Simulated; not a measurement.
# Li: energies, forces and stress near the listed structure, part 2 of 2

A set of self-consistent runs on Li under random distortions, distortions that keep the symmetry, other functionals, to map its energy surface near the listed cell.

DFT PBEsol, scalar-relativistic, plane waves, PAW. Earlier steps stand in the parts before.

**7. A change within the space group**

Against the listed cell: strain xx, yy, zz, yz, xz, xy = +4.9, +4.9, +4.9, +0.0, +0.0, +0.0 %.

input.yaml

```yaml
crystal:
  lattice:
    - [0.0, 2.308797, 2.308797]
    - [2.308797, 0.0, 2.308797]
    - [2.308797, 2.308797, 0.0]
  atoms:
    - { symbol: Li, position: [0.0, 0.0, 0.0] }
basis:
  ecutwfc: 420
kpoints:
  mp_grid: { grid: [16, 16, 16] }
hamiltonian:
  xc: pbesol
scf:
  occupations: { method: gaussian, width: 0.1 }
output:
  forces: true
  stress: true
  eigenvalues: true
  populations: true
```

The run is started by

```console
dft run input.yaml --threads 1 --pin off --max-ram 1331MiB --backend cpu --events-out ev --progress --plain --runs-dir out
```

What it wrote, cut to the lines that bear on the results:

```text
Warning: RAYON_NUM_THREADS=1 ignored (pool sized by the plan → 1); use --threads N
[...]
Pseudopotentials: kind: paw
Pseudopotential: Li, paw, valence charge 3, recommended cutoff 420 eV (normal), Li.paw
Functional definition: PBEsol
[...]
Crystal: 1 atoms, lattice volume = 24.614 Å³
Basis set: ecut = 420 eV, 531 PW (Γ), exchange–correlation on 48×48×48 points (8 copies of the dense FFT grid, shifted against one another)
Bands: 6, of which v1, the nominal top of the filled ones, is band 2 counted from 1 (1 counted from 0)
Symmetry: 48 space group operations
Space group: Fm-3m (ITA 225), of the structure as read, at distance tolerance 2.9e-5 Å
k-points: 145 of 4096
[...]
SCF iter   1: F=—  HF=-202.971671 eV  |F-HF|=—  |Δ(HF+E_count)|=         —  Δρ=1.29e-3  dr2=1.28e-4  ethr=1.77e-3  ⟨swp⟩=4.0  Hψ=6640  notcnv=0
[...]
SCF iter   6: F=-202.971119 eV  HF=-202.971119 eV  |F-HF|=5.68e-14  |Δ(HF+E_count)|=  5.68e-14  Δρ=1.99e-9  dr2=3.23e-16  ethr=1.00e-12  ⟨swp⟩=1.7  Hψ=2609  notcnv=0
[...]
SCF converged after 6 iterations
Free energy (F): -202.971119 eV
[...]
E sigma→0 (E₀):  -202.969977 eV
Entropy (-TS):   -0.002284 eV (-2.284 meV/atom)
Fermi energy:    0.438250 eV
[...]
--- Forces (eV/Å), atoms counted from 1 ---
  atom   1  Li     0.00000000     0.00000000     0.00000000
[...]
--- Stress (GPa, compression-positive) ---
       -1.950780       0.000000      -0.000000
        0.000000      -1.950780       0.000000
       -0.000000      -0.000000      -1.950780
  P = ⅓ Tr σ = -1.9508 GPa (-19.508 kbar)
--- Band table (eV; the first three rows and the last of 145) ---
  k-point 0: bands = ["-45.8258", "-2.8478", "13.0225", "13.0225", "13.0225", "16.5378"]
[...]
--- Löwdin populations: 1 site ---
  site symbol       q [e]
     0     Li      2.9109
  spilling = 0.029701 (of n_electrons = 3.000000)
```

Run time: 3.6 s. Hardware: 1 thread of an x86-64 CPU, shared host; peak memory 0.31 GiB.

Site by site:

| atom | Löwdin electrons |
| --- | --- |
| Li1 | 2.91 |

**8. A further run, with the input changed**

input.yaml

```yaml
crystal:
  lattice:
    - [0.0, 1.22176227, 1.22176227]
    - [1.22176227, 0.0, 1.22176227]
    - [1.22176227, 1.22176227, 0.0]
  atoms:
    - { symbol: Li, position: [0.0, 0.0, 0.0] }
basis:
  ecutwfc: 420
kpoints:
  mp_grid: { grid: [16, 16, 16] }
hamiltonian:
  xc: pbesol
scf:
  occupations: { method: gaussian, width: 0.1 }
  max_iter: 100
output:
  forces: true
  eigenvalues: true
  stress: true
```

The run is started by

```console
dft run input.yaml --threads 1 --pin off --max-ram 1331MiB --backend cpu --events-out ev --progress --plain --runs-dir out
```

What it wrote, cut to the lines that bear on the results:

```text
Warning: RAYON_NUM_THREADS=1 ignored (pool sized by the plan → 1); use --threads N
[...]
Pseudopotentials: kind: paw
Pseudopotential: Li, paw, valence charge 3, recommended cutoff 420 eV (normal), Li.paw
Functional definition: PBEsol
[...]
Crystal: 1 atoms, lattice volume = 3.647 Å³
Basis set: ecut = 420 eV, 65 PW (Γ), exchange–correlation on 24×24×24 points (8 copies of the dense FFT grid, shifted against one another)
Bands: 6, of which v1, the nominal top of the filled ones, is band 2 counted from 1 (1 counted from 0)
Symmetry: 48 space group operations
Space group: Fm-3m (ITA 225), of the structure as read, at distance tolerance 1.5e-5 Å
k-points: 145 of 4096
[...]
SCF iter   1: F=—  HF=-197.548757 eV  |F-HF|=—  |Δ(HF+E_count)|=         —  Δρ=1.22e-1  dr2=1.87e-1  ethr=1.77e-3  ⟨swp⟩=4.8  Hψ=6497  notcnv=0
[...]
SCF iter   6: F=-197.354257 eV  HF=-197.354257 eV  |F-HF|=4.49e-11  |Δ(HF+E_count)|=   4.97e-9  Δρ=1.24e-6  dr2=1.31e-11  ethr=1.42e-10  ⟨swp⟩=3.0  Hψ=3485  notcnv=0
[...]
SCF converged after 6 iterations
Free energy (F): -197.354257 eV
[...]
E sigma→0 (E₀):  -197.353668 eV
Entropy (-TS):   -0.001179 eV (-1.179 meV/atom)
Fermi energy:    13.864619 eV
[...]
--- Forces (eV/Å), atoms counted from 1 ---
  atom   1  Li     0.00000000     0.00000000     0.00000000
[...]
--- Stress (GPa, compression-positive) ---
      405.026754       0.000000       0.000000
        0.000000     405.026754       0.000000
       -0.000000       0.000000     405.026754
  P = ⅓ Tr σ = 405.0268 GPa (4050.268 kbar)
--- Band table (eV; the first three rows and the last of 145) ---
  k-point 0: bands = ["-35.3740", "14.2603", "60.3182", "60.3182", "60.3182", "67.1636"]
[...]
```

Run time: 1.5 s. Hardware: 1 thread of an x86-64 CPU, shared host; peak memory 0.26 GiB.

**9. Can this result be trusted?**

The program finished normally. It gives a pressure of 405 GPa, far from the sound run.

Lengths in ångström are taken as bohr, or scaled as if they were, so every distance is 0.53 of its value. The shortest distance in the input is 1.73 Å.

What to do: give the lengths in the unit that the input reads.

| run | ending | energy change | pressure (GPa) | gap (eV) | force (eV/Å) | cycles | time |
| --- | --- | --- | --- | --- | --- | --- | --- |
| step 7 | converged | 0 | -2.0 | 0.00 | 0.00 | 6 | 3.6 s |
| altered | converged | +5.62 eV/atom | 405.0 | 0.00 | 0.00 | 6 | 1.5 s |

Changing the structure moves the energy by +5.62 eV/atom, and the pressure goes from -2.0 to 405.0 GPa. Cost: 1.5 s against 3.6 s.

**10. A distortion that keeps the symmetry**

Against the listed cell: strain xx, yy, zz, yz, xz, xy = -1.6, -1.6, -1.6, +0.0, +0.0, +0.0 %.

Changes to input.yaml since step 7:

```diff
@@ -2,5 +2,5 @@
   lattice:
-    - [0.0, 2.308797, 2.308797]
-    - [2.308797, 0.0, 2.308797]
-    - [2.308797, 2.308797, 0.0]
+    - [0.0, 2.1658872, 2.1658872]
+    - [2.1658872, 0.0, 2.1658872]
+    - [2.1658872, 2.1658872, 0.0]
   atoms:
@@ -19,2 +19 @@
   eigenvalues: true
-  populations: true
```

The run is started by

```console
dft run input.yaml --threads 1 --pin off --max-ram 1331MiB --backend cpu --events-out ev --progress --plain --runs-dir out
```

What it wrote, cut to the lines that bear on the results:

```text
Warning: RAYON_NUM_THREADS=1 ignored (pool sized by the plan → 1); use --threads N
[...]
Pseudopotentials: kind: paw
Pseudopotential: Li, paw, valence charge 3, recommended cutoff 420 eV (normal), Li.paw
Functional definition: PBEsol
[...]
Crystal: 1 atoms, lattice volume = 20.321 Å³
Basis set: ecut = 420 eV, 411 PW (Γ), exchange–correlation on 48×48×48 points (8 copies of the dense FFT grid, shifted against one another)
Bands: 6, of which v1, the nominal top of the filled ones, is band 2 counted from 1 (1 counted from 0)
Symmetry: 48 space group operations
Space group: Fm-3m (ITA 225), of the structure as read, at distance tolerance 2.7e-5 Å
k-points: 145 of 4096
[...]
SCF iter   1: F=—  HF=-203.002755 eV  |F-HF|=—  |Δ(HF+E_count)|=         —  Δρ=1.44e-3  dr2=1.34e-4  ethr=1.77e-3  ⟨swp⟩=4.1  Hψ=6649  notcnv=0
[...]
SCF iter   6: F=-203.002193 eV  HF=-203.002193 eV  |F-HF|=1.14e-13  |Δ(HF+E_count)|=  2.56e-13  Δρ=9.89e-10  dr2=9.36e-17  ethr=1.00e-12  ⟨swp⟩=1.7  Hψ=2625  notcnv=0
[...]
SCF converged after 6 iterations
Free energy (F): -203.002193 eV
[...]
E sigma→0 (E₀):  -203.001083 eV
Entropy (-TS):   -0.002221 eV (-2.221 meV/atom)
Fermi energy:    0.990296 eV
[...]
--- Forces (eV/Å), atoms counted from 1 ---
  atom   1  Li     0.00000000     0.00000000     0.00000000
[...]
--- Stress (GPa, compression-positive) ---
       -0.095511      -0.000000       0.000000
       -0.000000      -0.095511      -0.000000
        0.000000      -0.000000      -0.095511
  P = ⅓ Tr σ = -0.0955 GPa (-0.955 kbar)
--- Band table (eV; the first three rows and the last of 145) ---
  k-point 0: bands = ["-44.9277", "-2.5477", "15.4026", "15.4026", "15.4026", "19.1865"]
[...]
```

Wall time 2.4 s (1 thread of an x86-64 CPU, shared host); peak memory 0.29 GiB.

**11. A distortion that keeps the symmetry**

The change: strain xx, yy, zz, yz, xz, xy = -2.8, -2.8, -2.8, +0.0, +0.0, +0.0 %.

Changes to input.yaml since step 10:

```diff
@@ -2,5 +2,5 @@
   lattice:
-    - [0.0, 2.1658872, 2.1658872]
-    - [2.1658872, 0.0, 2.1658872]
-    - [2.1658872, 2.1658872, 0.0]
+    - [0.0, 2.1406743, 2.1406743]
+    - [2.1406743, 0.0, 2.1406743]
+    - [2.1406743, 2.1406743, 0.0]
   atoms:
```

The run is started by

```console
dft run input.yaml --threads 1 --pin off --max-ram 1331MiB --backend cpu --events-out ev --progress --plain --runs-dir out
```

What it wrote, cut to the lines that bear on the results:

```text
Warning: RAYON_NUM_THREADS=1 ignored (pool sized by the plan → 1); use --threads N
[...]
Pseudopotentials: kind: paw
Pseudopotential: Li, paw, valence charge 3, recommended cutoff 420 eV (normal), Li.paw
Functional definition: PBEsol
[...]
Crystal: 1 atoms, lattice volume = 19.619 Å³
Basis set: ecut = 420 eV, 387 PW (Γ), exchange–correlation on 48×48×48 points (8 copies of the dense FFT grid, shifted against one another)
Bands: 6, of which v1, the nominal top of the filled ones, is band 2 counted from 1 (1 counted from 0)
Symmetry: 48 space group operations
Space group: Fm-3m (ITA 225), of the structure as read, at distance tolerance 2.7e-5 Å
k-points: 145 of 4096
[...]
SCF iter   1: F=—  HF=-203.002114 eV  |F-HF|=—  |Δ(HF+E_count)|=         —  Δρ=1.47e-3  dr2=1.33e-4  ethr=1.77e-3  ⟨swp⟩=4.1  Hψ=6635  notcnv=0
[...]
SCF iter   6: F=-203.001552 eV  HF=-203.001552 eV  |F-HF|=0.00e0  |Δ(HF+E_count)|=  1.99e-13  Δρ=1.51e-9  dr2=1.60e-16  ethr=1.00e-12  ⟨swp⟩=1.7  Hψ=2627  notcnv=0
[...]
SCF converged after 6 iterations
Free energy (F): -203.001552 eV
[...]
E sigma→0 (E₀):  -203.000450 eV
Entropy (-TS):   -0.002205 eV (-2.205 meV/atom)
Fermi energy:    1.102331 eV
[...]
--- Forces (eV/Å), atoms counted from 1 ---
  atom   1  Li     0.00000000     0.00000000     0.00000000
[...]
--- Stress (GPa, compression-positive) ---
        0.400415      -0.000000       0.000000
       -0.000000       0.400415       0.000000
        0.000000       0.000000       0.400415
  P = ⅓ Tr σ = 0.4004 GPa (4.004 kbar)
--- Band table (eV; the first three rows and the last of 145) ---
  k-point 0: bands = ["-44.7555", "-2.4798", "15.8752", "15.8752", "15.8752", "19.7115"]
[...]
```

It took 2.6 s on 1 thread of an x86-64 CPU, shared host; peak memory 0.29 GiB.

**12. Results**

The summary covers parts 1 to 2.

```
step                                    case  energy (meV/atom)  pressure (GPa)  largest force (eV/Å)  gap on the mesh (eV)
   2  random moves and strain, cell strained               +0.0            -1.3                  0.00                  0.00
   4        functional and cell changed: PBE                n/a            -1.6                  0.00                  0.00
   6  random moves and strain, cell strained              -16.6             0.5                  0.00                  0.00
   7         a change within the space group             +14.3*            -2.0                  0.00                  0.00
  10    a distortion that keeps the symmetry             -16.8*            -0.1                  0.00                  0.00
  11    a distortion that keeps the symmetry             -16.2*             0.4                  0.00                  0.00
```

Energies are counted from step 2, with the smearing taken to zero; a star marks another k mesh, which can shift energies by itself, so starred rows don't rank against the others. Other atoms or functionals have another zero of energy (n/a). A gap of 0.00 means none on the mesh at this level.

With one atom in the cell, moving it shifts the whole crystal, so no force arises from that. The distorted cells of the listed formula and level show no gap on the mesh.
